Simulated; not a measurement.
**MgO: interstitial Si**

What does interstitial Si do to the electrons of MgO (P6_3mc host)? The defect is relaxed in a supercell and its densities are compared with the perfect crystal's.

Program: an electronic-structure code. Level of theory: DFT PBE, scalar-relativistic, plane waves, PAW. These are calculated values, not measurements.

### Step 1. The system as given

It takes space group P6_3mc (No. 186, hexagonal). Conventional cell: a = 3.308 Å, b = 3.308 Å, c = 4.983 Å, α = 90.00°, β = 90.00°, γ = 120.00°. Around Mg (site symmetry 3m) lie 4 O at 1.97 to 1.99 Å. O (site symmetry 3m) is surrounded by 4 Mg at 1.97 to 1.99 Å.

As a file:

```cif
data_structure
_symmetry_space_group_name_H-M 'P 1'
_symmetry_Int_Tables_number 1
_cell_length_a 7.5930
_cell_length_b 7.5930
_cell_length_c 11.1042
_cell_angle_alpha 107.127
_cell_angle_beta 107.127
_cell_angle_gamma 97.971
_cell_volume 566.59
loop_
_atom_site_label
_atom_site_type_symbol
_atom_site_fract_x
_atom_site_fract_y
_atom_site_fract_z
_atom_site_occupancy
Mg1 Mg 0.99892 0.83225 0.83333 1
Mg2 Mg 0.49892 0.33225 0.83333 1
Mg3 Mg 0.16559 0.49892 0.66667 1
Mg4 Mg 0.66559 0.99892 0.66667 1
Mg5 Mg 0.33225 0.16559 0.50000 1
Mg6 Mg 0.83225 0.66559 0.50000 1
Mg7 Mg 0.49892 0.83225 0.33333 1
Mg8 Mg 0.99892 0.33225 0.33333 1
Mg9 Mg 0.66559 0.49892 0.16667 1
Mg10 Mg 0.16559 0.99892 0.16667 1
Mg11 Mg 0.83225 0.16559 0.00000 1
Mg12 Mg 0.33225 0.66559 0.00000 1
Mg13 Mg 0.58225 0.74892 0.83333 1
Mg14 Mg 0.08225 0.24892 0.83333 1
Mg15 Mg 0.74892 0.41559 0.66667 1
Mg16 Mg 0.24892 0.91559 0.66667 1
Mg17 Mg 0.91559 0.08225 0.50000 1
Mg18 Mg 0.41559 0.58225 0.50000 1
Mg19 Mg 0.08225 0.74892 0.33333 1
Mg20 Mg 0.58225 0.24892 0.33333 1
Mg21 Mg 0.24892 0.41559 0.16667 1
Mg22 Mg 0.74892 0.91559 0.16667 1
Mg23 Mg 0.41559 0.08225 0.00000 1
Mg24 Mg 0.91559 0.58225 0.00000 1
O1 O 0.79878 0.63211 0.83333 1
O2 O 0.29878 0.13211 0.83333 1
O3 O 0.96545 0.29878 0.66667 1
O4 O 0.46545 0.79878 0.66667 1
O5 O 0.13211 0.96545 0.50000 1
O6 O 0.63211 0.46545 0.50000 1
O7 O 0.29878 0.63211 0.33333 1
O8 O 0.79878 0.13211 0.33333 1
O9 O 0.46545 0.29878 0.16667 1
O10 O 0.96545 0.79878 0.16667 1
O11 O 0.63211 0.96545 0.00000 1
O12 O 0.13211 0.46545 0.00000 1
O13 O 0.38211 0.54878 0.83333 1
O14 O 0.88211 0.04878 0.83333 1
O15 O 0.54878 0.21545 0.66667 1
O16 O 0.04878 0.71545 0.66667 1
O17 O 0.71545 0.88211 0.50000 1
O18 O 0.21545 0.38211 0.50000 1
O19 O 0.88211 0.54878 0.33333 1
O20 O 0.38211 0.04878 0.33333 1
O21 O 0.04878 0.21545 0.16667 1
O22 O 0.54878 0.71545 0.16667 1
O23 O 0.21545 0.88211 0.00000 1
O24 O 0.71545 0.38211 0.00000 1
```

The runs take a perfect supercell of 48 atoms; the defect goes to fractional position (0.417, 0.417, 0.667).

### Step 2. The perfect supercell

input.yaml

```yaml
crystal:
  lattice:
    - [-4.96168, 2.864628, -4.982882]
    - [4.96168, -2.864628, -4.982882]
    - [-4.96168, -8.593883, 4.982881]
  atoms:
    - { symbol: Mg, position: [0.99892, 0.832254, 0.833333] }
    - { symbol: Mg, position: [0.49892, 0.332254, 0.833333] }
    - { symbol: Mg, position: [0.165586, 0.49892, 0.666667] }
    - { symbol: Mg, position: [0.665586, 0.99892, 0.666667] }
    - { symbol: Mg, position: [0.332253, 0.165587, 0.5] }
    - { symbol: Mg, position: [0.832253, 0.665587, 0.5] }
    - { symbol: Mg, position: [0.49892, 0.832254, 0.333333] }
    - { symbol: Mg, position: [0.99892, 0.332254, 0.333333] }
    - { symbol: Mg, position: [0.665586, 0.49892, 0.166667] }
    - { symbol: Mg, position: [0.165586, 0.99892, 0.166667] }
    - { symbol: Mg, position: [0.832253, 0.165587, 0.0] }
    - { symbol: Mg, position: [0.332253, 0.665587, 0.0] }
    - { symbol: Mg, position: [0.582254, 0.74892, 0.833333] }
    - { symbol: Mg, position: [0.082254, 0.24892, 0.833333] }
    - { symbol: Mg, position: [0.74892, 0.415586, 0.666667] }
    - { symbol: Mg, position: [0.24892, 0.915586, 0.666667] }
    - { symbol: Mg, position: [0.915587, 0.082253, 0.5] }
    - { symbol: Mg, position: [0.415587, 0.582253, 0.5] }
    - { symbol: Mg, position: [0.082254, 0.74892, 0.333333] }
    - { symbol: Mg, position: [0.582254, 0.24892, 0.333333] }
    - { symbol: Mg, position: [0.24892, 0.415586, 0.166667] }
    - { symbol: Mg, position: [0.74892, 0.915586, 0.166667] }
    - { symbol: Mg, position: [0.415587, 0.082253, 0.0] }
    - { symbol: Mg, position: [0.915587, 0.582253, 0.0] }
    - { symbol: O, position: [0.79878, 0.632114, 0.833333] }
    - { symbol: O, position: [0.29878, 0.132114, 0.833333] }
    - { symbol: O, position: [0.965446, 0.29878, 0.666667] }
    - { symbol: O, position: [0.465446, 0.79878, 0.666667] }
    - { symbol: O, position: [0.132113, 0.965447, 0.5] }
    - { symbol: O, position: [0.632113, 0.465447, 0.5] }
    - { symbol: O, position: [0.29878, 0.632114, 0.333333] }
    - { symbol: O, position: [0.79878, 0.132114, 0.333333] }
    - { symbol: O, position: [0.465446, 0.29878, 0.166667] }
    - { symbol: O, position: [0.965446, 0.79878, 0.166667] }
    - { symbol: O, position: [0.632113, 0.965447, 0.0] }
    - { symbol: O, position: [0.132113, 0.465447, 0.0] }
    - { symbol: O, position: [0.382114, 0.54878, 0.833333] }
    - { symbol: O, position: [0.882114, 0.04878, 0.833333] }
    - { symbol: O, position: [0.54878, 0.215446, 0.666667] }
    - { symbol: O, position: [0.04878, 0.715446, 0.666667] }
    - { symbol: O, position: [0.715447, 0.882113, 0.5] }
    - { symbol: O, position: [0.215447, 0.382113, 0.5] }
    - { symbol: O, position: [0.882114, 0.54878, 0.333333] }
    - { symbol: O, position: [0.382114, 0.04878, 0.333333] }
    - { symbol: O, position: [0.04878, 0.215446, 0.166667] }
    - { symbol: O, position: [0.54878, 0.715446, 0.166667] }
    - { symbol: O, position: [0.215447, 0.882113, 0.0] }
    - { symbol: O, position: [0.715447, 0.382113, 0.0] }
basis:
  ecutwfc: 420
  fft_grid_basis: typed
kpoints:
  mp_grid: { grid: [2, 2, 2] }
hamiltonian:
  xc: pbe
  pseudopotentials: { kind: paw }
scf:
  occupations: { method: gaussian, width: 0.05 }
output:
  forces: true
  stress: false
  eigenvalues: true
  bader: false
  write_density: true
  volumetric_format: npy
```

Launch:

```
$ dft run input.yaml --threads 4 --pin off --max-ram 10240MiB --backend cpu --events-out ev --progress --plain --runs-dir out
```

Standard output, shortened:

```text
Warning: the atoms were moved onto the symmetric positions of the space group found under crystal.symmetry.tolerance 1.0e-5 (fractional; no operation is sought that the atoms, as they stand in a round, miss by more than twice it, and no atom is moved by as much as it), and the run uses [...]
Warning: RAYON_NUM_THREADS=4 ignored (pool sized by the plan → 4); use --threads N
[...]
Pseudopotentials: kind: paw
Pseudopotential: Mg, paw, valence charge 10, recommended cutoff 420 eV (normal), Mg.paw
Pseudopotential: O, paw, valence charge 6, recommended cutoff 420 eV (normal), O.paw
Functional definition: PBE
[...]
Crystal: 48 atoms, lattice volume = 566.588 Å³
Basis set: ecut = 420 eV, 11139 PW (Γ), exchange–correlation on 108×108×150 points (8 copies of the dense FFT grid, shifted against one another)
Bands: 240, of which v1, the nominal top of the filled ones, is band 192 counted from 1 (191 counted from 0)
Symmetry: 48 space group operations
Space group: P63mc (ITA 186), of the structure as read, at distance tolerance 8.3e-5 Å
k-points: 5 of 8
[...]
SCF iter   1: F=—  HF=-59855.888221 eV  |F-HF|=—  |Δ(HF+E_count)|=         —  Δρ=9.95e-4  dr2=4.29e-3  ethr=1.77e-3  ⟨swp⟩=5.4  Hψ=4830  notcnv=0  defer=75
[...]
SCF iter   6: F=-59855.887094 eV  HF=-59855.887094 eV  |F-HF|=1.07e-8  |Δ(HF+E_count)|=   4.05e-8  Δρ=1.93e-6  dr2=1.55e-8  ethr=2.60e-11  ⟨swp⟩=9.4  Hψ=4466  notcnv=0
[...]
SCF converged after 6 iterations
Free energy (F): -59855.887094 eV
[...]
E sigma→0 (E₀):  -59855.887094 eV
Fermi energy:    6.817309 eV
[...]
--- Forces (eV/Å), atoms counted from 1 ---
  atom   1  Mg     0.00010558    -0.00006096     0.00772912
  atom   2  Mg     0.00010558    -0.00006096     0.00772912
  atom   3  Mg     0.00010558    -0.00006096     0.00772912
  atom   4  Mg     0.00010558    -0.00006096     0.00772912
  atom   5  Mg     0.00010558    -0.00006096     0.00772912
  atom   6  Mg     0.00010558    -0.00006096     0.00772912
  atom   7  Mg     0.00010558    -0.00006096     0.00772912
  atom   8  Mg     0.00010558    -0.00006096     0.00772912
[...]
--- Band table (eV; the first three rows and the last of 5) ---
[...]
```

It took 5 s on 4 threads of Intel Xeon 6975P-C (Granite Rapids), shared host; peak memory 2.6 GiB.

### Step 3. Relaxing the defect cell

Atoms within 3.2 Å of the site are nudged at random by about 0.03 Å, and the nearest get small starting moments, so that symmetry and spin can break.

input.yaml

```yaml
crystal:
  lattice:
    - [-4.96168, 2.864628, -4.982882]
    - [4.96168, -2.864628, -4.982882]
    - [-4.96168, -8.593883, 4.982881]
  atoms:
    - { symbol: Mg, position: [0.99892, 0.832254, 0.833333] }
    - { symbol: Mg, position: [0.5004925785, 0.3357529646, 0.8351944919] }
    - { symbol: Mg, position: [0.1707104329, 0.4970497086, 0.6662684469] }
    - { symbol: Mg, position: [0.665586, 0.99892, 0.666667] }
    - { symbol: Mg, position: [0.3281500752, 0.1679885717, 0.4973669081] }
    - { symbol: Mg, position: [0.832253, 0.665587, 0.5] }
    - { symbol: Mg, position: [0.49892, 0.832254, 0.333333] }
    - { symbol: Mg, position: [0.99892, 0.332254, 0.333333] }
    - { symbol: Mg, position: [0.665586, 0.49892, 0.166667] }
    - { symbol: Mg, position: [0.165586, 0.99892, 0.166667] }
    - { symbol: Mg, position: [0.832253, 0.165587, 0.0] }
    - { symbol: Mg, position: [0.332253, 0.665587, 0.0] }
    - { symbol: Mg, position: [0.5878654999, 0.7546905131, 0.8373887669] }
    - { symbol: Mg, position: [0.082254, 0.24892, 0.833333] }
    - { symbol: Mg, position: [0.7461472557, 0.4193728586, 0.6687841203] }
    - { symbol: Mg, position: [0.24892, 0.915586, 0.666667] }
    - { symbol: Mg, position: [0.915587, 0.082253, 0.5] }
    - { symbol: Mg, position: [0.4107425128, 0.5756401386, 0.4992525606] }
    - { symbol: Mg, position: [0.082254, 0.74892, 0.333333] }
    - { symbol: Mg, position: [0.582254, 0.24892, 0.333333] }
    - { symbol: Mg, position: [0.24892, 0.415586, 0.166667] }
    - { symbol: Mg, position: [0.74892, 0.915586, 0.166667] }
    - { symbol: Mg, position: [0.415587, 0.082253, 0.0] }
    - { symbol: Mg, position: [0.915587, 0.582253, 0.0] }
    - { symbol: O, position: [0.8032959943, 0.6281608982, 0.833684472] }
    - { symbol: O, position: [0.29878, 0.132114, 0.833333] }
    - { symbol: O, position: [0.965446, 0.29878, 0.666667] }
    - { symbol: O, position: [0.4642832996, 0.8010568089, 0.6658346768] }
    - { symbol: O, position: [0.132113, 0.965447, 0.5] }
    - { symbol: O, position: [0.6403139651, 0.4612430605, 0.5022715434] }
    - { symbol: O, position: [0.29878, 0.632114, 0.333333] }
    - { symbol: O, position: [0.79878, 0.132114, 0.333333] }
    - { symbol: O, position: [0.465446, 0.29878, 0.166667] }
    - { symbol: O, position: [0.965446, 0.79878, 0.166667] }
    - { symbol: O, position: [0.632113, 0.965447, 0.0] }
    - { symbol: O, position: [0.132113, 0.465447, 0.0] }
    - { symbol: O, position: [0.3802850204, 0.5496484937, 0.8324906037], spin: 0.5 }
    - { symbol: O, position: [0.882114, 0.04878, 0.833333] }
    - { symbol: O, position: [0.5508130222, 0.2148240476, 0.6729550702], spin: 0.5 }
    - { symbol: O, position: [0.04878, 0.715446, 0.666667] }
    - { symbol: O, position: [0.715447, 0.882113, 0.5] }
    - { symbol: O, position: [0.2216474192, 0.382809477, 0.5047101307], spin: 0.5 }
    - { symbol: O, position: [0.882114, 0.54878, 0.333333] }
    - { symbol: O, position: [0.382114, 0.04878, 0.333333] }
    - { symbol: O, position: [0.04878, 0.215446, 0.166667] }
    - { symbol: O, position: [0.54878, 0.715446, 0.166667] }
    - { symbol: O, position: [0.215447, 0.882113, 0.0] }
    - { symbol: O, position: [0.715447, 0.382113, 0.0] }
    - { symbol: Si, position: [0.4138681818, 0.4184320895, 0.6673984635], spin: 0.5 }
magnetization:
  spin_polarized: true
basis:
  ecutwfc: 420
  fft_grid_basis: typed
kpoints:
  mp_grid: { grid: [2, 2, 2] }
hamiltonian:
  xc: pbe
  pseudopotentials: { kind: paw }
scf:
  occupations: { method: gaussian, width: 0.05 }
output:
  forces: true
  stress: false
  eigenvalues: false
  bader: false
  write_density: false
  volumetric_format: npy
  populations: true
relax:
  adjacent_minimum: "off"
  max_steps: 30
  f_tol: 0.05
```

Launch:

```
$ dft run input.yaml --threads 4 --pin off --max-ram 10240MiB --backend cpu --events-out ev --progress --plain --runs-dir out
```

Standard output:

```text
settings of this run that can trade accuracy for cost: output.eigenvalues: false. Do not mix this run's numbers with those of runs without the same settings; the input reference describes each key
Warning: RAYON_NUM_THREADS=4 ignored (pool sized by the plan → 4); use --threads N
Engine: dft, x86_64-unknown-linux-gnu
[... 3 set-up lines as earlier in the session ...]
Pseudopotential: Si, paw, valence charge 4, recommended cutoff 420 eV (normal), Si.paw
[... 1 set-up line as earlier in the session ...]
  parameter kappa = 0.804
  parameter beta = 0.06672455060314922
  exchange = pbe_x(kappa = kappa, mu = beta*pi^2/3)
  correlation = pbe_c(beta = beta)
Crystal: 49 atoms, lattice volume = 566.588 Å³
Basis set: ecut = 420 eV, 11139 PW (Γ), exchange–correlation on 108×108×150 points (8 copies of the dense FFT grid, shifted against one another)
Bands: 244, of which v1, the nominal top of the filled ones, is band 194 counted from 1 (193 counted from 0)
Symmetry: 1 space group operations
Space group: P1 (ITA 1), of the structure as read, at distance tolerance 8.3e-5 Å
Magnetic group: BNS 1.1 (UNI 1), of the structure as read, at distance tolerance 8.3e-5 Å
k-points: 8
Non-local potential: Mg, projectors of the file, l = 0: 3, l = 1: 2, l = 2: 1
Non-local potential: O, projectors of the file, l = 0: 2, l = 1: 2, l = 2: 1
Non-local potential: Si, projectors of the file, l = 0: 2, l = 1: 2, l = 2: 2
PAW form: soft (Blöchl's): semilocal exchange-correlation on the pseudo side does not see the compensation charge
PAW one-centre angular grid: Mg, 110 points (default); XC on 64 Gauss nodes
PAW one-centre angular grid: O, 110 points (default); XC on 64 Gauss nodes
PAW one-centre angular grid: Si, 110 points (default); XC on 64 Gauss nodes
Initial density: superposition of atomic densities (chi_scale 0.1, normalization cell, long waves kept (reshape's long-wave potential 0.12 eV rms))
Starting moments: Σ|m| = 2 μB on 4 of 49 sites
Initial wavefunctions: pseudopotential atomic-orbital guess
Functional: x = pbe(κ = 0.804, μ = 0.2195149727645171), c = pbe(β = 0.06672455060314922)
SCF iter   1: F=—  HF=-60485.779026 eV  |F-HF|=—  |Δ(HF+E_count)|=         —  Δρ=3.72e-2 (↑3.67e-2 ↓3.72e-2)  dr2=2.70e1  dr2_m=5.45e-1  M=0.000 μB ∫|m|=0.340 μB  β_m=0.30  ethr=3.10e-3  ⟨swp⟩=5.0  Hψ=14015  notcnv=0  defer=432
preconditioner: auto → Resta (q_TF=auto, 2.561 Å⁻¹)  ε∞=3.3  [insulator: Δε(μ)=1.202 eV  Ē_g=14.280 eV  σ=0.050 eV  W_gap=1.00  n_scr=168 (ndim 8)  ℏωp=21.8 eV  f_vac=0.000  D(μ)=0.00/eV (n_scr^D=0)  ε∞_Penn≈3.3]
spin=Collinear: Resta preconditioning applied to the charge; magnetization (m = ρ↑ − ρ↓) channel mixes plain (no charge-response kernel on spin).
SCF iter   2: F=—  HF=-60481.738075 eV  |F-HF|=—  |Δ(HF+E_count)|=    4.04e0  Δρ=2.65e-2 (↑2.58e-2 ↓2.65e-2)  dr2=1.36e1  dr2_m=2.93e-1  M=0.000 μB ∫|m|=0.270 μB  β_m=0.30  ethr=3.10e-3  ⟨swp⟩=2.0  Hψ=4576  notcnv=0  defer=720
SCF iter   3: F=—  HF=-60479.519516 eV  |F-HF|=—  |Δ(HF+E_count)|=    2.22e0  Δρ=9.05e-3 (↑9.03e-3 ↓9.05e-3)  dr2=1.34e0  dr2_m=1.30e-1  M=0.346 μB ∫|m|=0.447 μB  β_m=0.30  ethr=3.10e-3  ⟨swp⟩=3.1  Hψ=6335  notcnv=0  defer=718
SCF iter   4: F=—  HF=-60479.411881 eV  |F-HF|=—  |Δ(HF+E_count)|=   1.08e-1  Δρ=6.49e-3 (↑6.33e-3 ↓6.49e-3)  dr2=5.15e-1  dr2_m=7.86e-2  M=0.218 μB ∫|m|=0.310 μB  β_m=0.30  ethr=3.45e-4  ⟨swp⟩=2.2  Hψ=4603  notcnv=0  defer=704
SCF iter   5: F=—  HF=-60479.480961 eV  |F-HF|=—  |Δ(HF+E_count)|=   6.91e-2  Δρ=3.82e-3 (↑3.80e-3 ↓3.82e-3)  dr2=6.73e-2  dr2_m=5.02e-2  M=0.100 μB ∫|m|=0.205 μB  β_m=0.30  ethr=1.33e-4  ⟨swp⟩=2.1  Hψ=4481  notcnv=0  defer=704
SCF iter   6: F=—  HF=-60479.514534 eV  |F-HF|=—  |Δ(HF+E_count)|=   3.36e-2  Δρ=2.56e-3 (↑2.54e-3 ↓2.56e-3)  dr2=1.27e-2  dr2_m=2.95e-2  M=0.072 μB ∫|m|=0.164 μB  β_m=0.30  ethr=1.73e-5  ⟨swp⟩=2.0  Hψ=6384  notcnv=0  defer=704
[... 118 lines left out ...]
    - { symbol: Mg, position: [0.5797661281271207, 0.2515322862822121, 0.3330996184473557] }
    - { symbol: Mg, position: [0.2580823665885464, 0.41329251343195067, 0.16800208350255216] }
    - { symbol: Mg, position: [0.7423538645636059, 0.9032727869938234, 0.15631121786350785] }
    - { symbol: Mg, position: [0.42547655820865127, 0.06386218219343495, 0.01375061742507526] }
    - { symbol: Mg, position: [0.9183361161049319, 0.5792496594818053, -0.003930881453383939] }
    - { symbol: O, position: [0.8408981248078116, 0.657524718468266, 0.8395948466537254] }
    - { symbol: O, position: [0.28185675997030524, 0.0938002919887718, 0.8400321549255466] }
    - { symbol: O, position: [0.889064604200007, 0.2662006293646576, 0.6479753031163978] }
    - { symbol: O, position: [0.4795617274350462, 0.8590814797014205, 0.6551296875939641] }
    - { symbol: O, position: [0.1196433858978386, 0.9661403997173423, 0.4935598822521373] }
    - { symbol: O, position: [0.6189778846723737, 0.47044159917206374, 0.4950050935433951] }
    - { symbol: O, position: [0.2895201204083781, 0.626880900676725, 0.3325662902503767] }
    - { symbol: O, position: [0.7901137774799127, 0.13048312415344138, 0.31866170563302865] }
    - { symbol: O, position: [0.47261930952136016, 0.29768010067807305, 0.16367041002706273] }
    - { symbol: O, position: [0.9630740490093305, 0.791938195691832, 0.1651862250522551] }
    - { symbol: O, position: [0.6455534002608214, 0.9693804306366625, -0.007616884191809947] }
    - { symbol: O, position: [0.1333049069337895, 0.45055786227134725, -0.004478186842992657] }
    - { symbol: O, position: [0.49921445149508575, 0.5300005559997502, 0.9139106561619234] }
    - { symbol: O, position: [0.8779856624166128, 0.04022761562402569, 0.8243363853267125] }
    - { symbol: O, position: [0.5095482871902507, 0.26714547775345016, 0.6854538895359694] }
    - { symbol: O, position: [0.03701962011628369, 0.7120188541021684, 0.6516063301856504] }
    - { symbol: O, position: [0.7085125314990641, 0.880557760998114, 0.48926552668285495] }
    - { symbol: O, position: [0.18830685538976832, 0.3781493585890071, 0.48395033514281843] }
    - { symbol: O, position: [0.8756031396227514, 0.5470284886574244, 0.33136973205125647] }
    - { symbol: O, position: [0.38463219446860064, 0.05240477243139943, 0.340222980675607] }
    - { symbol: O, position: [0.07070227558452474, 0.20582730035676938, 0.1680663371863684] }
    - { symbol: O, position: [0.5502228567108937, 0.7183079243423174, 0.17652049045631715] }
    - { symbol: O, position: [0.23081006653518693, 0.8674251109852757, 0.008641392189701003] }
    - { symbol: O, position: [0.7560012004558576, 0.3695376757500744, 0.01750836309226511] }
    - { symbol: Si, position: [0.407482497403484, 0.48399992470100617, 0.7467843738217469] }
--- Löwdin populations: 49 sites ---
  site symbol       q [e]    m [muB]
     0     Mg      8.4601    -0.0000
     1     Mg      8.4659     0.0000
     2     Mg      8.5604     0.0000
     3     Mg      8.4614     0.0000
     4     Mg      8.4549     0.0000
     5     Mg      8.4594    -0.0000
     6     Mg      8.4593     0.0000
     7     Mg      8.4571    -0.0000
     8     Mg      8.4589     0.0000
     9     Mg      8.4621     0.0000
    10     Mg      8.4619     0.0000
    11     Mg      8.4557     0.0000
    12     Mg      8.4978     0.0000
    13     Mg      8.5009     0.0000
    14     Mg      8.4680    -0.0000
    15     Mg      8.4591     0.0000
    16     Mg      8.4685     0.0000
    17     Mg      8.4778    -0.0000
    18     Mg      8.4642     0.0000
    19     Mg      8.4617    -0.0000
    20     Mg      8.4614     0.0000
    21     Mg      8.4614    -0.0000
    22     Mg      8.4647    -0.0000
    23     Mg      8.4552     0.0000
    24      O      7.3949    -0.0000
    25      O      7.3875     0.0000
    26      O      7.3812     0.0000
    27      O      7.3886     0.0000
    28      O      7.4011     0.0000
    29      O      7.3954    -0.0000
    30      O      7.3964    -0.0000
    31      O      7.3985    -0.0000
    32      O      7.4011    -0.0000
    33      O      7.4017     0.0000
    34      O      7.3907     0.0000
    35      O      7.3957     0.0000
    36      O      7.0779     0.0000
    37      O      7.3928     0.0000
    38      O      7.1622    -0.0000
    39      O      7.4018     0.0000
    40      O      7.4194     0.0000
    41      O      7.3646    -0.0000
    42      O      7.4056    -0.0000
    43      O      7.3977     0.0000
    44      O      7.4105     0.0000
    45      O      7.4026    -0.0000
    46      O      7.3990     0.0000
    47      O      7.4005    -0.0000
    48     Si      4.3307    -0.0000
  spilling = 0.008877 (of n_electrons = 388.000000)
settings of this run that can trade accuracy for cost: output.eigenvalues: false. Do not mix this run's numbers with those of runs without the same settings; the input reference describes each key
```

It took 3.8 min on 4 threads of Intel Xeon 6975P-C (Granite Rapids), shared host; peak memory 3.5 GiB.

```csv
step,energy from step 1 (eV),largest force component (eV/Å)
1,0.000,5.537
2,-2.547,2.482
3,-3.913,0.694
4,-4.205,0.865
5,-4.468,1.476
6,-4.657,1.664
7,-5.014,1.687
8,-5.279,0.977
9,-5.414,0.542
10,-5.573,0.417
11,-5.607,0.750
12,-5.636,0.688
13,-5.668,0.164
14,-5.671,0.058
15,-5.671,0.008
```

[end of part 1 of 2]
